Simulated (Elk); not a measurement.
# CsH: the cost of one run

Computed with Elk 11.2.3 (patched build) (DFT TB-mBJ, all-electron APW+lo, scalar-relativistic unless said, unless a step's input says otherwise).

## Step 1: The starting structure

Symmetry: Fm-3m, No. 225, cubic system. Conventional cell: a = 6.376 Å, b = 6.376 Å, c = 6.376 Å, α = 90.00°, β = 90.00°, γ = 90.00°. Around Cs (site symmetry m-3m) lie 6 H at 3.19 Å. H (site symmetry m-3m) is surrounded by 6 Cs at 3.19 Å.

Coordinates:

```
CELL_PARAMETERS angstrom
0.00000 3.18800 3.18800
3.18800 0.00000 3.18800
3.18800 3.18800 0.00000
ATOMIC_POSITIONS crystal
Cs 0.00000 0.00000 0.00000
H 0.50000 0.50000 0.50000
```

Cartesian axes are those of the input's lattice vectors. The structure goes back to a database entry.

## Step 2: TB-mBJ in place of PBEsol, ground state, Elk

File elk.in:

```
tasks
  0

xctype
  100 208 12

rgkmax
  7.5

gmaxvr
  14.0

lmaxapw
  9

lmaxo
  7

lmaxi
  2

nrmtscf
  1.5

lradstp
  4

nempty
  5

epspot
  0.6

epsengy
  1e-07

maxscl
  120

swidth
  0.001

mixtype
  1

beta0
  0.15

sppath
  './'

avec
  0.00000000000 6.02444688531 6.02444688531
  6.02444688531 0.00000000000 6.02444688531
  6.02444688531 6.02444688531 0.00000000000

atoms
  2
  'Cs.in'
  1
  0.000000000000 0.000000000000 0.000000000000   0.000 0.000 0.000
  'H.in'
  1
  0.500000000000 0.500000000000 0.500000000000   0.000 0.000 0.000

ngridk
  6 6 6
```

The species files are Elk's own, with muffin-tin radii of Cs 2.8, H 1.4 bohr and local orbitals added for Cs f.

On the command line:

```
$ OMP_NUM_THREADS=1 elk
```

Q: Estimate wall time and peak memory on 1 thread of Intel Xeon Platinum 8488C (Sapphire Rapids), shared host.

About 23 s, with a peak of 0.08 GiB.
